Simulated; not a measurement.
# N₂ on a Si(110) slab cut from the Fd-3m phase: a line through an energy map, part 2 of 2

One line of a two-coordinate grid on N₂ on a Si(110) slab cut from the Fd-3m phase (12 atoms of substrate and one adsorbate in a 2 × 1 cell): height of the N2 axis above the plane of Si9 is varied, at distance N13-N14 = 1.269 Å.

DFT PBE, scalar-relativistic, plane waves, PAW.

### 5 The run at (1.269 Å, 2.08 Å)

The input, input.yaml:

```yaml
crystal:
  lattice:
    - [7.7350710963, 0.0, 0.0]
    - [0.0, 5.4695212251, 0.0]
    - [0.0, 0.0, 21.7238421839]
  atoms:
    - { symbol: Si, position: [0.25, 0.0, 0.1841294908] }
    - { symbol: Si, position: [0.75, 0.0, 0.1841294908] }
    - { symbol: Si, position: [0.0, 0.25, 0.1841294908] }
    - { symbol: Si, position: [0.5, 0.25, 0.1841294908] }
    - { symbol: Si, position: [0.0, 0.5024402177, 0.2710384098] }
    - { symbol: Si, position: [0.5, 0.5024402177, 0.2710384098] }
    - { symbol: Si, position: [0.25, 0.7475597823, 0.2710384098] }
    - { symbol: Si, position: [0.75, 0.7475597823, 0.2710384098] }
    - { symbol: Si, position: [0.25, 0.0098635002, 0.3555467821] }
    - { symbol: Si, position: [0.75, 0.0098635002, 0.3555467821] }
    - { symbol: Si, position: [0.0, 0.2401364998, 0.3555467821] }
    - { symbol: Si, position: [0.5, 0.2401364998, 0.3555467821] }
    - { symbol: "N", position: [-0.082028981, 1.0098635002, 0.4512941174] }
    - { symbol: "N", position: [0.082028981, 1.0098635002, 0.4512941174] }
basis:
  ecutwfc: 420
kpoints:
  mp_grid: { grid: [4, 5, 1] }
hamiltonian:
  xc: pbe
  pseudopotentials: { kind: paw, paw: { folder: soft_1 } }
scf:
  occupations: { method: gaussian, width: 0.05 }
output:
  forces: true
  eigenvalues: true
efield:
  axis: 3
  dipole_correction: true
  ramp_width: 0.04
```

Started as:

```bash
dft run input.yaml --threads 1 --pin off --max-ram 3072MiB --backend cpu --events-out ev --progress --plain --runs-dir out
```

What it wrote, cut to the lines that bear on the results:

```text
[...]
SCF converged after 11 iterations
Free energy (F): -8387.618140 eV
[...]
E sigma→0 (E₀):  -8387.614152 eV
Entropy (-TS):   -0.007975 eV (-0.570 meV/atom)
Fermi energy:    -1.736727 eV
Dipole field:    D = -0.010430 V/Å  (p = -0.052973 e·Å, saw-weighted, corrected)
Work function:   Φ+ = 4.9773 eV   Φ− = 4.7507 eV
Levels:          The Fermi level and band energies are counted from a zero that moves with the ramp; work functions are not
[...]
--- Forces (eV/Å), atoms counted from 1 ---
  atom   1  Si     0.22326260     0.51809279     0.09654538
  atom   2  Si    -0.22326260     0.51809279     0.09654538
  atom   3  Si     0.00000000    -0.48803508     0.33297710
  atom   4  Si     0.00000000    -0.64636070    -0.11903864
  atom   5  Si     0.00000000     0.26690103    -0.09364896
  atom   6  Si     0.00000000    -0.05406355     0.11723321
  atom   7  Si    -0.02463577    -0.19153979    -0.26940224
  atom   8  Si     0.02463577    -0.19153979    -0.26940224
[...]
--- Band table (eV; the first three rows and the last of 9) ---
[...]
```

Run time: 62 s. Hardware: 1 thread of Arm Neoverse N1, shared host; peak memory 0.8 GiB.

This gives work function 4.98 eV (top face), 4.75 eV (bottom face); dipole along +c -0.053 e·Å per cell.

### 6 Point (1.269 Å, 2.60 Å)

Edit input.yaml of step 5 so:

```diff
@@ -18,4 +18,4 @@
     - { symbol: Si, position: [0.5, 0.2401364998, 0.3555467821] }
-    - { symbol: "N", position: [-0.082028981, 1.0098635002, 0.4512941174] }
-    - { symbol: "N", position: [0.082028981, 1.0098635002, 0.4512941174] }
+    - { symbol: "N", position: [-0.082028981, 1.0098635002, 0.4752309512] }
+    - { symbol: "N", position: [0.082028981, 1.0098635002, 0.4752309512] }
 basis:
```

Started as:

```bash
dft run input.yaml --threads 1 --pin off --max-ram 3072MiB --backend cpu --events-out ev --progress --plain --runs-dir out
```

What it wrote, cut to the lines that bear on the results:

```text
Warning: RAYON_NUM_THREADS=1 ignored (pool sized by the plan → 1); use --threads N
[...]
[... 4 set-up lines as earlier in the session ...]
[...]
Crystal: 14 atoms, lattice volume = 919.074 Å³
Basis set: ecut = 420 eV, 17947 PW (Γ), exchange–correlation on 108×80×300 points (8 copies of the dense FFT grid, shifted against one another)
Bands: 43, of which v1, the nominal top of the filled ones, is band 29 counted from 1 (28 counted from 0)
[... 2 set-up lines as earlier in the session ...]
k-points: 9 of 20 (time reversal used)
[...]
SCF converged after 10 iterations
Free energy (F): -8387.971360 eV
[...]
E sigma→0 (E₀):  -8387.967013 eV
Entropy (-TS):   -0.008693 eV (-0.621 meV/atom)
Fermi energy:    -1.749372 eV
Dipole field:    D = -0.011808 V/Å  (p = -0.059975 e·Å, saw-weighted, corrected)
Work function:   Φ+ = 4.9905 eV   Φ− = 4.7340 eV
Levels:          The Fermi level and band energies are counted from a zero that moves with the ramp; work functions are not
[...]
--- Forces (eV/Å), atoms counted from 1 ---
  atom   1  Si     0.14003061     0.56470951     0.08605315
  atom   2  Si    -0.14003061     0.56470951     0.08605315
  atom   3  Si     0.00000000    -0.52805263     0.16281386
  atom   4  Si     0.00000000    -0.61063530    -0.06015304
  atom   5  Si     0.00000000     0.07714176    -0.02844234
  atom   6  Si     0.00000000     0.04381489     0.07263691
  atom   7  Si     0.02025565    -0.13065100    -0.10145865
  atom   8  Si    -0.02025565    -0.13065100    -0.10145865
[...]
--- Band table (eV; the first three rows and the last of 9) ---
[...]
```

Wall time 59 s (1 thread of Arm Neoverse N1, shared host); peak memory 0.8 GiB.

This gives work function 4.99 eV (top face), 4.73 eV (bottom face); dipole along +c -0.060 e·Å per cell.

### 7 The run at (1.269 Å, 3.00 Å)

Edit input.yaml of step 6 so:

```diff
@@ -18,4 +18,4 @@
     - { symbol: Si, position: [0.5, 0.2401364998, 0.3555467821] }
-    - { symbol: "N", position: [-0.082028981, 1.0098635002, 0.4752309512] }
-    - { symbol: "N", position: [0.082028981, 1.0098635002, 0.4752309512] }
+    - { symbol: "N", position: [-0.082028981, 1.0098635002, 0.4936439002] }
+    - { symbol: "N", position: [0.082028981, 1.0098635002, 0.4936439002] }
 basis:
```

Started as:

```bash
dft run input.yaml --threads 1 --pin off --max-ram 3072MiB --backend cpu --events-out ev --progress --plain --runs-dir out
```

What it wrote, cut to the lines that bear on the results:

```text
Warning: RAYON_NUM_THREADS=1 ignored (pool sized by the plan → 1); use --threads N
[...]
[... 4 set-up lines as earlier in the session ...]
[...]
Crystal: 14 atoms, lattice volume = 919.074 Å³
Basis set: ecut = 420 eV, 17947 PW (Γ), exchange–correlation on 108×80×300 points (8 copies of the dense FFT grid, shifted against one another)
Bands: 43, of which v1, the nominal top of the filled ones, is band 29 counted from 1 (28 counted from 0)
[... 2 set-up lines as earlier in the session ...]
k-points: 9 of 20 (time reversal used)
[...]
SCF converged after 10 iterations
Free energy (F): -8388.098360 eV
[...]
E sigma→0 (E₀):  -8388.094013 eV
Entropy (-TS):   -0.008694 eV (-0.621 meV/atom)
Fermi energy:    -1.758910 eV
Dipole field:    D = -0.007790 V/Å  (p = -0.039568 e·Å, saw-weighted, corrected)
Work function:   Φ+ = 4.9469 eV   Φ− = 4.7776 eV
Levels:          The Fermi level and band energies are counted from a zero that moves with the ramp; work functions are not
[...]
--- Forces (eV/Å), atoms counted from 1 ---
  atom   1  Si     0.06034710     0.60404023     0.05047392
  atom   2  Si    -0.06034710     0.60404023     0.05047392
  atom   3  Si     0.00000000    -0.57034928     0.05646496
  atom   4  Si     0.00000000    -0.61783047    -0.02556224
  atom   5  Si     0.00000000     0.04147828    -0.01887712
  atom   6  Si     0.00000000     0.06058804     0.04516098
  atom   7  Si     0.01078315    -0.08909142    -0.02929325
  atom   8  Si    -0.01078315    -0.08909142    -0.02929325
[...]
--- Band table (eV; the first three rows and the last of 9) ---
[...]
```

Wall time 59 s (1 thread of Arm Neoverse N1, shared host); peak memory 0.8 GiB.

From the log: work function 4.95 eV (top face), 4.78 eV (bottom face); dipole along +c -0.040 e·Å per cell.

### 8 The run at (1.269 Å, 3.60 Å)

Edit input.yaml of step 7 so:

```diff
@@ -18,4 +18,4 @@
     - { symbol: Si, position: [0.5, 0.2401364998, 0.3555467821] }
-    - { symbol: "N", position: [-0.082028981, 1.0098635002, 0.4936439002] }
-    - { symbol: "N", position: [0.082028981, 1.0098635002, 0.4936439002] }
+    - { symbol: "N", position: [-0.082028981, 1.0098635002, 0.5212633239] }
+    - { symbol: "N", position: [0.082028981, 1.0098635002, 0.5212633239] }
 basis:
```

Started as:

```bash
dft run input.yaml --threads 1 --pin off --max-ram 3072MiB --backend cpu --events-out ev --progress --plain --runs-dir out
```

What it wrote, cut to the lines that bear on the results:

```text
[...]
SCF converged after 10 iterations
Free energy (F): -8388.164953 eV
[...]
E sigma→0 (E₀):  -8388.160504 eV
Entropy (-TS):   -0.008899 eV (-0.636 meV/atom)
Fermi energy:    -1.729115 eV
Dipole field:    D = -0.002237 V/Å  (p = -0.011361 e·Å, saw-weighted, corrected)
Work function:   Φ+ = 4.8435 eV   Φ− = 4.7950 eV
Levels:          The Fermi level and band energies are counted from a zero that moves with the ramp; work functions are not
[...]
--- Forces (eV/Å), atoms counted from 1 ---
  atom   1  Si     0.01263353     0.61508163     0.02925375
  atom   2  Si    -0.01263353     0.61508163     0.02925375
  atom   3  Si     0.00000000    -0.60505387     0.02726743
  atom   4  Si     0.00000000    -0.61718367     0.00894477
  atom   5  Si     0.00000000     0.05346417    -0.00845309
  atom   6  Si     0.00000000     0.06579148     0.01672813
  atom   7  Si     0.00251659    -0.07011434    -0.00425495
  atom   8  Si    -0.00251659    -0.07011434    -0.00425495
[...]
--- Band table (eV; the first three rows and the last of 9) ---
[...]
```

Wall time 60 s (1 thread of Arm Neoverse N1, shared host); peak memory 0.8 GiB.

From the log: work function 4.84 eV (top face), 4.79 eV (bottom face); dipole along +c -0.011 e·Å per cell.

### 9 Results

The summary covers parts 1 to 2.

```
height of the N2 axis above the plane of Si9 (Å)  step  energy (eV)  slope (eV per Å)  work function of the top face (eV)  dipole moment (e·Å)
                                            0.80     3          5.1             −13.4                                4.16                 0.17
                                            1.12     4          2.3              −4.9                                4.65                 0.05
                                            1.44     –          1.4              −1.7                                4.84                −0.01
                                            1.76     –          0.9              −1.2                                4.91                −0.03
                                            2.08     5          0.5              −1.0                                4.98                −0.05
                                            2.60     6         0.19              −0.4                                4.99                −0.06
                                            3.00     7         0.07              −0.2                                4.95                −0.04
                                            3.60     8          0.0               0.0                                4.84                −0.01
```

Energies count from the lowest point of the line. Rows without a step come from runs not printed here or follow by symmetry. Slopes come from the forces (and the stress, where the cell changes), not from differences of energies.

**Reading.** Along this line the energy keeps falling to 3.60 Å, the edge of the range. The highest point computed, at 0.80 Å, lies 5.1 eV above the lowest. This is one cut through a surface in two coordinates; the map's lowest point lies off it. The gap on the mesh closes on part of the grid. The runs have no spin polarisation; an open-shell atom or a torn bond's fragment regains its moment more than about 2.3 Å from its partners, so points where that holds lie too high, by up to some tenths of an eV; an intact closed-shell molecule is not affected. The final runs have no spin polarisation, so no magnetic state was tried and one may lie lower.
